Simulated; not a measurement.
**TiO2: P on a O site**

Aim: put P on a O site into a supercell of TiO2 (Imma host), relax it, and see where its spin, its levels and any extra charge sit.

Computed with an electronic-structure code (DFT PBE, scalar-relativistic, plane waves, PAW, unless a step's input says otherwise).

### Step 1. The starting structure

The structure is orthorhombic, space group Imma (No. 74). The conventional cell has a = 5.946 Å, b = 6.575 Å, c = 6.575 Å, α = 90.00°, β = 90.00°, γ = 90.00°. Ti (site symmetry mm2) is surrounded by 6 O at 1.94 to 2.00 Å. Around Ti (site symmetry 2/m) lie 6 O at 1.96 to 2.00 Å. O (site symmetry m) has 3 Ti at 1.94 to 2.00 Å in its first shell of neighbours. O (site symmetry m) has 3 Ti at 1.96 to 2.00 Å in its first shell of neighbours.

As a file:

```
CELL_PARAMETERS angstrom
0.00000 0.00000 6.57480
5.94632 -6.57474 0.00000
5.94632 6.57474 0.00000
ATOMIC_POSITIONS crystal
Ti 0.75476 0.62500 0.37500
Ti 0.25475 0.62500 0.87500
Ti 0.25476 0.12500 0.37500
Ti 0.75476 0.12500 0.87500
Ti 0.24524 0.87500 0.12500
Ti 0.74524 0.87500 0.62500
Ti 0.74525 0.37500 0.12500
Ti 0.24524 0.37500 0.62500
Ti 0.75000 0.00000 0.25000
Ti 0.25000 0.00000 0.75000
Ti 0.25000 0.50000 0.25000
Ti 0.75000 0.50000 0.75000
Ti 0.25000 0.25000 0.00000
Ti 0.75000 0.25000 0.50000
Ti 0.75000 0.75000 0.00000
Ti 0.25000 0.75000 0.50000
O 0.05492 0.99993 0.24993
O 0.55492 0.99993 0.74993
O 0.55492 0.49993 0.24993
O 0.05492 0.49993 0.74993
O 0.75038 0.02745 0.47255
O 0.25038 0.02745 0.97255
O 0.25038 0.52745 0.47255
O 0.75038 0.52745 0.97255
O 0.05492 0.75007 0.00007
O 0.55492 0.75007 0.50007
O 0.55492 0.25007 0.00007
O 0.05492 0.25007 0.50007
O 0.75038 0.22255 0.27745
O 0.25038 0.22255 0.77745
O 0.25038 0.72255 0.27745
O 0.75038 0.72255 0.77745
O 0.24962 0.27745 0.22255
O 0.74962 0.27745 0.72255
O 0.74962 0.77745 0.22255
O 0.24962 0.77745 0.72255
O 0.24962 0.47255 0.02745
O 0.74962 0.47255 0.52745
O 0.74962 0.97255 0.02745
O 0.24962 0.97255 0.52745
O 0.94508 0.74993 0.49993
O 0.44508 0.74993 0.99993
O 0.44508 0.24993 0.49993
O 0.94508 0.24993 0.99993
O 0.94508 0.50007 0.25007
O 0.44508 0.50007 0.75007
O 0.44508 0.00007 0.25007
O 0.94508 0.00007 0.75007
```

The runs take a perfect supercell of 48 atoms; the defect goes to fractional position (0.055, 1.000, 0.250).

### Step 2. The perfect supercell

The input, input.yaml:

```yaml
crystal:
  lattice:
    - [0.0, 0.0, 6.574804]
    - [5.94632, -6.574738, 0.0]
    - [5.94632, 6.574738, 0.0]
  atoms:
    - { symbol: Ti, position: [0.754755, 0.625, 0.375] }
    - { symbol: Ti, position: [0.254755, 0.625, 0.875] }
    - { symbol: Ti, position: [0.254755, 0.125, 0.375] }
    - { symbol: Ti, position: [0.754755, 0.125, 0.875] }
    - { symbol: Ti, position: [0.245245, 0.875, 0.125] }
    - { symbol: Ti, position: [0.745245, 0.875, 0.625] }
    - { symbol: Ti, position: [0.745245, 0.375, 0.125] }
    - { symbol: Ti, position: [0.245245, 0.375, 0.625] }
    - { symbol: Ti, position: [0.75, 0.0, 0.25] }
    - { symbol: Ti, position: [0.25, 0.0, 0.75] }
    - { symbol: Ti, position: [0.25, 0.5, 0.25] }
    - { symbol: Ti, position: [0.75, 0.5, 0.75] }
    - { symbol: Ti, position: [0.25, 0.25, 0.0] }
    - { symbol: Ti, position: [0.75, 0.25, 0.5] }
    - { symbol: Ti, position: [0.75, 0.75, 0.0] }
    - { symbol: Ti, position: [0.25, 0.75, 0.5] }
    - { symbol: O, position: [0.054918, 0.999926, 0.249926] }
    - { symbol: O, position: [0.554918, 0.999926, 0.749926] }
    - { symbol: O, position: [0.554918, 0.499926, 0.249926] }
    - { symbol: O, position: [0.054918, 0.499926, 0.749926] }
    - { symbol: O, position: [0.750384, 0.02745, 0.47255] }
    - { symbol: O, position: [0.250384, 0.02745, 0.97255] }
    - { symbol: O, position: [0.250384, 0.52745, 0.47255] }
    - { symbol: O, position: [0.750384, 0.52745, 0.97255] }
    - { symbol: O, position: [0.054919, 0.750074, 7.4e-05] }
    - { symbol: O, position: [0.554919, 0.750074, 0.500074] }
    - { symbol: O, position: [0.55492, 0.250074, 7.4e-05] }
    - { symbol: O, position: [0.05492, 0.250074, 0.500074] }
    - { symbol: O, position: [0.750383, 0.22255, 0.27745] }
    - { symbol: O, position: [0.250383, 0.22255, 0.77745] }
    - { symbol: O, position: [0.250382, 0.72255, 0.27745] }
    - { symbol: O, position: [0.750382, 0.72255, 0.77745] }
    - { symbol: O, position: [0.249617, 0.27745, 0.22255] }
    - { symbol: O, position: [0.749617, 0.27745, 0.72255] }
    - { symbol: O, position: [0.749618, 0.77745, 0.22255] }
    - { symbol: O, position: [0.249618, 0.77745, 0.72255] }
    - { symbol: O, position: [0.249616, 0.47255, 0.02745] }
    - { symbol: O, position: [0.749616, 0.47255, 0.52745] }
    - { symbol: O, position: [0.749616, 0.97255, 0.02745] }
    - { symbol: O, position: [0.249616, 0.97255, 0.52745] }
    - { symbol: O, position: [0.94508, 0.749926, 0.499926] }
    - { symbol: O, position: [0.44508, 0.749926, 0.999926] }
    - { symbol: O, position: [0.445081, 0.249926, 0.499926] }
    - { symbol: O, position: [0.945081, 0.249926, 0.999926] }
    - { symbol: O, position: [0.945081, 0.500074, 0.250074] }
    - { symbol: O, position: [0.445081, 0.500074, 0.750074] }
    - { symbol: O, position: [0.445082, 7.5e-05, 0.250074] }
    - { symbol: O, position: [0.945082, 7.5e-05, 0.750074] }
basis:
  ecutwfc: 420
  fft_grid_basis: typed
kpoints:
  mp_grid: { grid: [2, 2, 2] }
hamiltonian:
  xc: pbe
  pseudopotentials: { kind: paw }
scf:
  occupations: { method: gaussian, width: 0.05 }
output:
  forces: true
  stress: false
  eigenvalues: true
  bader: false
  write_density: true
  volumetric_format: npy
```

Launch:

```bash
$ dft run input.yaml --threads 4 --pin off --max-ram 10240MiB --backend cpu --events-out ev --progress --plain --runs-dir out
```

Standard output (excerpt; [...] marks lines left out):

```text
Warning: the atoms were moved onto the symmetric positions of the space group found under crystal.symmetry.tolerance 1.0e-5 (fractional; no operation is sought that the atoms, as they stand in a round, miss by more than twice it, and no atom is moved by as much as it), and the run uses [...]
Warning: RAYON_NUM_THREADS=4 ignored (pool sized by the plan → 4); use --threads N
[...]
Pseudopotentials: kind: paw
Pseudopotential: Ti, paw, valence charge 12, recommended cutoff 420 eV (normal), Ti.paw
Pseudopotential: O, paw, valence charge 6, recommended cutoff 420 eV (normal), O.paw
Functional definition: PBE
[...]
Crystal: 48 atoms, lattice volume = 514.090 Å³
Basis set: ecut = 420 eV, 10071 PW (Γ), exchange–correlation on 90×120×120 points (8 copies of the dense FFT grid, shifted against one another)
[...]
SCF iter   1: F=—  HF=-58218.279504 eV  |F-HF|=—  |Δ(HF+E_count)|=         —  Δρ=2.01e-3  dr2=1.02e-2  ethr=1.77e-3  ⟨swp⟩=4.5  Hψ=5389  notcnv=0  defer=1
[...]
SCF iter   8: F=-58218.292421 eV  HF=-58218.292421 eV  |F-HF|=2.55e-8  |Δ(HF+E_count)|=   5.67e-7  Δρ=4.15e-6  dr2=8.90e-8  ethr=2.60e-11  ⟨swp⟩=6.5  Hψ=5439  notcnv=0
[...]
SCF converged after 8 iterations
Free energy (F): -58218.292421 eV
[...]
E sigma→0 (E₀):  -58218.292421 eV
Fermi energy:    9.609309 eV
[...]
--- Forces (eV/Å), atoms counted from 1 ---
  atom   1  Ti    -0.00000000     0.00000000    -0.00134513
  atom   2  Ti    -0.00000000    -0.00000000    -0.00134513
  atom   3  Ti    -0.00000000    -0.00000000    -0.00134513
  atom   4  Ti    -0.00000000    -0.00000000    -0.00134513
  atom   5  Ti    -0.00000000    -0.00000000     0.00134513
  atom   6  Ti    -0.00000000    -0.00000000     0.00134513
  atom   7  Ti    -0.00000000     0.00000000     0.00134513
  atom   8  Ti    -0.00000000    -0.00000000     0.00134513
[...]
--- Band table (eV; the first three rows and the last of 6) ---
[...]
```

It took 9.4 s on 4 threads of Intel Xeon Platinum 8488C (Sapphire Rapids), shared host; peak memory 2.8 GiB.

### Step 3. Relaxing the defect cell

Atoms within 3.2 Å of the site are nudged at random by about 0.03 Å, and the nearest get small starting moments, so that symmetry and spin can break.

The input, input.yaml:

```yaml
crystal:
  lattice:
    - [0.0, 0.0, 6.574804]
    - [5.94632, -6.574738, 0.0]
    - [5.94632, 6.574738, 0.0]
  atoms:
    - { symbol: Ti, position: [0.754755, 0.625, 0.375] }
    - { symbol: Ti, position: [0.254755, 0.625, 0.875] }
    - { symbol: Ti, position: [0.2594343266, 0.126469409, 0.3808560471], spin: 0.5 }
    - { symbol: Ti, position: [0.754755, 0.125, 0.875] }
    - { symbol: Ti, position: [0.2472143675, 0.8756621818, 0.1215466174], spin: 0.5 }
    - { symbol: Ti, position: [0.745245, 0.875, 0.625] }
    - { symbol: Ti, position: [0.745245, 0.375, 0.125] }
    - { symbol: Ti, position: [0.245245, 0.375, 0.625] }
    - { symbol: Ti, position: [0.7605420926, -0.0050384103, 0.2445905897], spin: 0.5 }
    - { symbol: Ti, position: [0.25, 0.0, 0.75] }
    - { symbol: Ti, position: [0.25, 0.5, 0.25] }
    - { symbol: Ti, position: [0.75, 0.5, 0.75] }
    - { symbol: Ti, position: [0.25, 0.25, 0.0] }
    - { symbol: Ti, position: [0.75, 0.25, 0.5] }
    - { symbol: Ti, position: [0.75, 0.75, 0.0] }
    - { symbol: Ti, position: [0.25, 0.75, 0.5] }
    - { symbol: P, position: [0.0587109429, 0.9994820771, 0.2451511562], spin: 0.5 }
    - { symbol: O, position: [0.554918, 0.999926, 0.749926] }
    - { symbol: O, position: [0.554918, 0.499926, 0.249926] }
    - { symbol: O, position: [0.054918, 0.499926, 0.749926] }
    - { symbol: O, position: [0.7436453145, 0.0284490317, 0.4715775576] }
    - { symbol: O, position: [0.2534316741, 0.0327386126, 0.9708898307] }
    - { symbol: O, position: [0.250384, 0.52745, 0.47255] }
    - { symbol: O, position: [0.750384, 0.52745, 0.97255] }
    - { symbol: O, position: [0.0535207549, 0.7478299471, 0.0036610053] }
    - { symbol: O, position: [0.554919, 0.750074, 0.500074] }
    - { symbol: O, position: [0.55492, 0.250074, 7.4e-05] }
    - { symbol: O, position: [0.0519043669, 0.2517074612, 0.4935634941] }
    - { symbol: O, position: [0.7468838765, 0.2218110849, 0.2763389775] }
    - { symbol: O, position: [0.250383, 0.22255, 0.77745] }
    - { symbol: O, position: [0.2506385825, 0.7234323728, 0.2789807521] }
    - { symbol: O, position: [0.750382, 0.72255, 0.77745] }
    - { symbol: O, position: [0.2547506039, 0.286350581, 0.2267312868] }
    - { symbol: O, position: [0.749617, 0.27745, 0.72255] }
    - { symbol: O, position: [0.7390671552, 0.7743557768, 0.2181511581] }
    - { symbol: O, position: [0.249618, 0.77745, 0.72255] }
    - { symbol: O, position: [0.249616, 0.47255, 0.02745] }
    - { symbol: O, position: [0.749616, 0.47255, 0.52745] }
    - { symbol: O, position: [0.7455534597, 0.9736929779, 0.0285637855] }
    - { symbol: O, position: [0.2499204687, 0.9729367335, 0.5264587817] }
    - { symbol: O, position: [0.94508, 0.749926, 0.499926] }
    - { symbol: O, position: [0.44508, 0.749926, 0.999926] }
    - { symbol: O, position: [0.445081, 0.249926, 0.499926] }
    - { symbol: O, position: [0.945081, 0.249926, 0.999926] }
    - { symbol: O, position: [0.945081, 0.500074, 0.250074] }
    - { symbol: O, position: [0.445081, 0.500074, 0.750074] }
    - { symbol: O, position: [0.4494127745, 0.0028236476, 0.2536472318] }
    - { symbol: O, position: [0.945082, 7.5e-05, 0.750074] }
magnetization:
  spin_polarized: true
basis:
  ecutwfc: 420
  fft_grid_basis: typed
kpoints:
  mp_grid: { grid: [2, 2, 2] }
hamiltonian:
  xc: pbe
  pseudopotentials: { kind: paw }
scf:
  occupations: { method: gaussian, width: 0.05 }
output:
  forces: true
  stress: false
  eigenvalues: false
  bader: false
  write_density: false
  volumetric_format: npy
  populations: true
relax:
  adjacent_minimum: "off"
  max_steps: 30
  f_tol: 0.05
```

Launch:

```bash
$ dft run input.yaml --threads 4 --pin off --max-ram 10240MiB --backend cpu --events-out ev --progress --plain --runs-dir out
```

Standard output:

```text
settings of this run that can trade accuracy for cost: output.eigenvalues: false. Do not mix this run's numbers with those of runs without the same settings; the input reference describes each key
Warning: RAYON_NUM_THREADS=4 ignored (pool sized by the plan → 4); use --threads N
Engine: dft, x86_64-unknown-linux-gnu
[... 2 set-up lines as earlier in the session ...]
Pseudopotential: P, paw, valence charge 5, recommended cutoff 420 eV (normal), P.paw
[... 2 set-up lines as earlier in the session ...]
  parameter kappa = 0.804
  parameter beta = 0.06672455060314922
  exchange = pbe_x(kappa = kappa, mu = beta*pi^2/3)
  correlation = pbe_c(beta = beta)
Crystal: 48 atoms, lattice volume = 514.090 Å³
Basis set: ecut = 420 eV, 10071 PW (Γ), exchange–correlation on 90×120×120 points (8 copies of the dense FFT grid, shifted against one another)
Bands: 241, of which v1, the nominal top of the filled ones, is band 192 counted from 1 (191 counted from 0)
Symmetry: 1 space group operations
Space group: P1 (ITA 1), of the structure as read, at distance tolerance 8.0e-5 Å
Magnetic group: BNS 1.1 (UNI 1), of the structure as read, at distance tolerance 8.0e-5 Å
k-points: 8
Non-local potential: Ti, projectors of the file, l = 0: 3, l = 1: 2, l = 2: 3, l = 3: 1
Non-local potential: P, projectors of the file, l = 0: 2, l = 1: 2, l = 2: 2
Non-local potential: O, projectors of the file, l = 0: 2, l = 1: 2, l = 2: 1
PAW form: soft (Blöchl's): semilocal exchange-correlation on the pseudo side does not see the compensation charge
PAW one-centre angular grid: Ti, 590 points (default); XC on 64 Gauss nodes
PAW one-centre angular grid: P, 110 points (default); XC on 64 Gauss nodes
PAW one-centre angular grid: O, 110 points (default); XC on 64 Gauss nodes
Initial density: superposition of atomic densities (chi_scale 0.1, normalization cell, long waves kept (reshape's long-wave potential 0.41 eV rms))
Starting moments: Σ|m| = 2 μB on 4 of 48 sites
Initial wavefunctions: pseudopotential atomic-orbital guess
Functional: x = pbe(κ = 0.804, μ = 0.2195149727645171), c = pbe(β = 0.06672455060314922)
SCF iter   1: F=—  HF=-58394.011718 eV  |F-HF|=—  |Δ(HF+E_count)|=         —  Δρ=3.34e-2 (↑3.04e-2 ↓3.34e-2)  dr2=2.92e1  dr2_m=1.75e-1  M=0.884 μB ∫|m|=1.115 μB  β_m=0.30  ethr=3.10e-3  ⟨swp⟩=5.4  Hψ=13969  notcnv=0  defer=30
Mixer restart at iter 1: flushing history
preconditioner: auto → Kerker (q_TF=auto, 2.598 Å⁻¹)  [metal: Δε(μ)=0.021 eV  Ē_g=9.547 eV  σ=0.050 eV  W_gap=0.23  n_scr=156 (ndim 8)  ℏωp=26.2 eV  f_vac=0.000  D(μ)=8.73/eV (n_scr^D=46)]
spin=Collinear: Kerker preconditioning applied to the charge; magnetization (m = ρ↑ − ρ↓) channel mixes plain (no charge-response kernel on spin).
SCF iter   2: F=—  HF=-58395.262274 eV  |F-HF|=—  |Δ(HF+E_count)|=    1.25e0  Δρ=2.48e-2 (↑2.13e-2 ↓2.48e-2)  dr2=2.04e1  dr2_m=1.14e-1  M=0.679 μB ∫|m|=0.918 μB  β_m=0.55  ethr=3.10e-3  ⟨swp⟩=2.0  Hψ=4546  notcnv=0  defer=687
SCF iter   3: F=—  HF=-58398.248702 eV  |F-HF|=—  |Δ(HF+E_count)|=    2.99e0  Δρ=1.31e-2 (↑1.21e-2 ↓1.31e-2)  dr2=1.02e1  dr2_m=3.03e-2  M=0.565 μB ∫|m|=0.660 μB  β_m=0.72  ethr=3.10e-3  ⟨swp⟩=2.3  Hψ=5510  notcnv=0  defer=687
SCF iter   4: F=—  HF=-58396.121086 eV  |F-HF|=—  |Δ(HF+E_count)|=    2.13e0  Δρ=6.27e-3 (↑6.19e-3 ↓6.27e-3)  dr2=1.84e0  dr2_m=2.26e-3  M=0.324 μB ∫|m|=0.399 μB  β_m=0.77  ethr=2.66e-3  ⟨swp⟩=2.2  Hψ=6126  notcnv=0  defer=674
SCF iter   5: F=—  HF=-58396.848146 eV  |F-HF|=—  |Δ(HF+E_count)|=   7.27e-1  Δρ=4.83e-3 (↑4.19e-3 ↓4.83e-3)  dr2=3.84e-1  dr2_m=3.95e-3  M=0.401 μB ∫|m|=0.457 μB  β_m=0.73  ethr=4.80e-4  ⟨swp⟩=2.9  Hψ=6028  notcnv=0  defer=674
SCF iter   6: F=—  HF=-58396.953030 eV  |F-HF|=—  |Δ(HF+E_count)|=   1.05e-1  Δρ=2.27e-3 (↑2.11e-3 ↓2.27e-3)  dr2=1.89e-1  dr2_m=2.90e-3  M=0.476 μB ∫|m|=0.518 μB  β_m=0.78  ethr=1.00e-4  ⟨swp⟩=2.1  Hψ=6113  notcnv=0  defer=674
[... 117 lines left out ...]
    - { symbol: O, position: [0.5552358264509262, 0.5068730477663687, 0.25076736090428386] }
    - { symbol: O, position: [0.05463380580849688, 0.5034236052608487, 0.7499971915079486] }
    - { symbol: O, position: [0.7458531294597743, 0.029737965192602578, 0.47761165474233597] }
    - { symbol: O, position: [0.2704464514283315, 0.029097080156585353, 0.9644592557873513] }
    - { symbol: O, position: [0.24860861363418624, 0.5332706995595565, 0.4724199430923334] }
    - { symbol: O, position: [0.7562620119029704, 0.5253782603701176, 0.9731518518909752] }
    - { symbol: O, position: [0.056751919709702, 0.750460508434432, -0.003573649838198467] }
    - { symbol: O, position: [0.5560196189011413, 0.7519876974352184, 0.4982219609412925] }
    - { symbol: O, position: [0.5588318731422045, 0.2544490347134499, -0.0027044754302430474] }
    - { symbol: O, position: [0.05737137467081796, 0.2558459939714127, 0.5027562129275004] }
    - { symbol: O, position: [0.7259789294453497, 0.23421686150453752, 0.28608986950859977] }
    - { symbol: O, position: [0.24525101604183777, 0.2271751107322047, 0.779034636567498] }
    - { symbol: O, position: [0.2503953184849094, 0.7295078823764238, 0.27662415552819275] }
    - { symbol: O, position: [0.7529052147009141, 0.7222135547461743, 0.7759585630136385] }
    - { symbol: O, position: [0.27302566669261646, 0.28682857422322355, 0.22551336256121654] }
    - { symbol: O, position: [0.7562543598414391, 0.2776056214194963, 0.7268600788636769] }
    - { symbol: O, position: [0.7486927353667374, 0.7689004399603516, 0.22042372860721254] }
    - { symbol: O, position: [0.24912349969773587, 0.7799927133095621, 0.7185232562413144] }
    - { symbol: O, position: [0.24582464889539382, 0.47301409636134983, 0.025621026969837257] }
    - { symbol: O, position: [0.7530983454062555, 0.4747391420809014, 0.5310068531899631] }
    - { symbol: O, position: [0.7279915002218595, 0.9659015946079705, 0.023456970691682677] }
    - { symbol: O, position: [0.2518385089908089, 0.9763281491938643, 0.5238233736987602] }
    - { symbol: O, position: [0.9452267350010026, 0.7551663365200032, 0.49847432428886007] }
    - { symbol: O, position: [0.45076874112698156, 0.7417309380161965, 0.9874906703953348] }
    - { symbol: O, position: [0.45196909240457117, 0.26507267809549984, 0.5143281145071242] }
    - { symbol: O, position: [0.9492707561052481, 0.23708846467015487, 1.017860290547342] }
    - { symbol: O, position: [0.9464600728985237, 0.49841961055568357, 0.2529398292595603] }
    - { symbol: O, position: [0.4472392426508165, 0.5019942758898149, 0.7512449872318726] }
    - { symbol: O, position: [0.43460970414860517, 0.0025696048463868804, 0.24737987642294726] }
    - { symbol: O, position: [0.9462077135456528, 0.0001254737132177497, 0.754790941960247] }
--- Löwdin populations: 48 sites ---
  site symbol       q [e]    m [muB]
     0     Ti     10.6437     0.0039
     1     Ti     10.6509    -0.0006
     2     Ti     10.7996     0.0193
     3     Ti     10.6368     0.0302
     4     Ti     10.7910     0.0181
     5     Ti     10.6445     0.0039
     6     Ti     10.6344     0.0461
     7     Ti     10.6535    -0.0003
     8     Ti     10.8420     0.0243
     9     Ti     10.6442     0.0256
    10     Ti     10.6521     0.0281
    11     Ti     10.6437     0.0005
    12     Ti     10.6431    -0.0011
    13     Ti     10.6344     0.0072
    14     Ti     10.6330     0.0083
    15     Ti     10.6361     0.0009
    16      P      4.9874     0.6161
    17      O      6.6331     0.0027
    18      O      6.6288     0.0027
    19      O      6.6524    -0.0000
    20      O      6.6478     0.0108
    21      O      6.6286     0.0213
    22      O      6.6508    -0.0005
    23      O      6.6464     0.0016
    24      O      6.6460     0.0000
    25      O      6.6519     0.0003
    26      O      6.6399    -0.0006
    27      O      6.6379     0.0004
    28      O      6.6296     0.0010
    29      O      6.6354    -0.0006
    30      O      6.6564     0.0142
    31      O      6.6365    -0.0001
    32      O      6.6246     0.0214
    33      O      6.6345     0.0019
    34      O      6.6373     0.0089
    35      O      6.6496    -0.0006
    36      O      6.6472    -0.0008
    37      O      6.6435    -0.0002
    38      O      6.6425     0.0032
    39      O      6.6635     0.0139
    40      O      6.6540     0.0003
    41      O      6.6377     0.0055
    42      O      6.6238     0.0055
    43      O      6.6760     0.0373
    44      O      6.6567    -0.0010
    45      O      6.6418     0.0002
    46      O      6.6132     0.0136
    47      O      6.6498    -0.0006
  spilling = 0.003426 (of n_electrons = 383.000000)
settings of this run that can trade accuracy for cost: output.eigenvalues: false. Do not mix this run's numbers with those of runs without the same settings; the input reference describes each key
```

Wall time 8.1 min (4 threads of Intel Xeon Platinum 8488C (Sapphire Rapids), shared host); peak memory 3.5 GiB.

| step | energy from step 1 (eV) | largest force component (eV/Å) |
| --- | --- | --- |
| 1 | 0.000 | 9.830 |
| 2 | -3.287 | 4.643 |
| 3 | -4.370 | 1.147 |
| 4 | -4.538 | 1.010 |
| 5 | -4.638 | 0.210 |
| 6 | -4.714 | 0.228 |
| 7 | -4.741 | 0.308 |
| 8 | -4.813 | 0.206 |
| 9 | -4.838 | 0.235 |
| 10 | -4.850 | 0.223 |
| 11 | -4.858 | 0.110 |
| 12 | -4.863 | 0.078 |
| 13 | -4.856 | 0.223 |
| 14 | -4.872 | 0.070 |
| 15 | -4.874 | 0.048 |

(Part 1 of 3 ends here.)
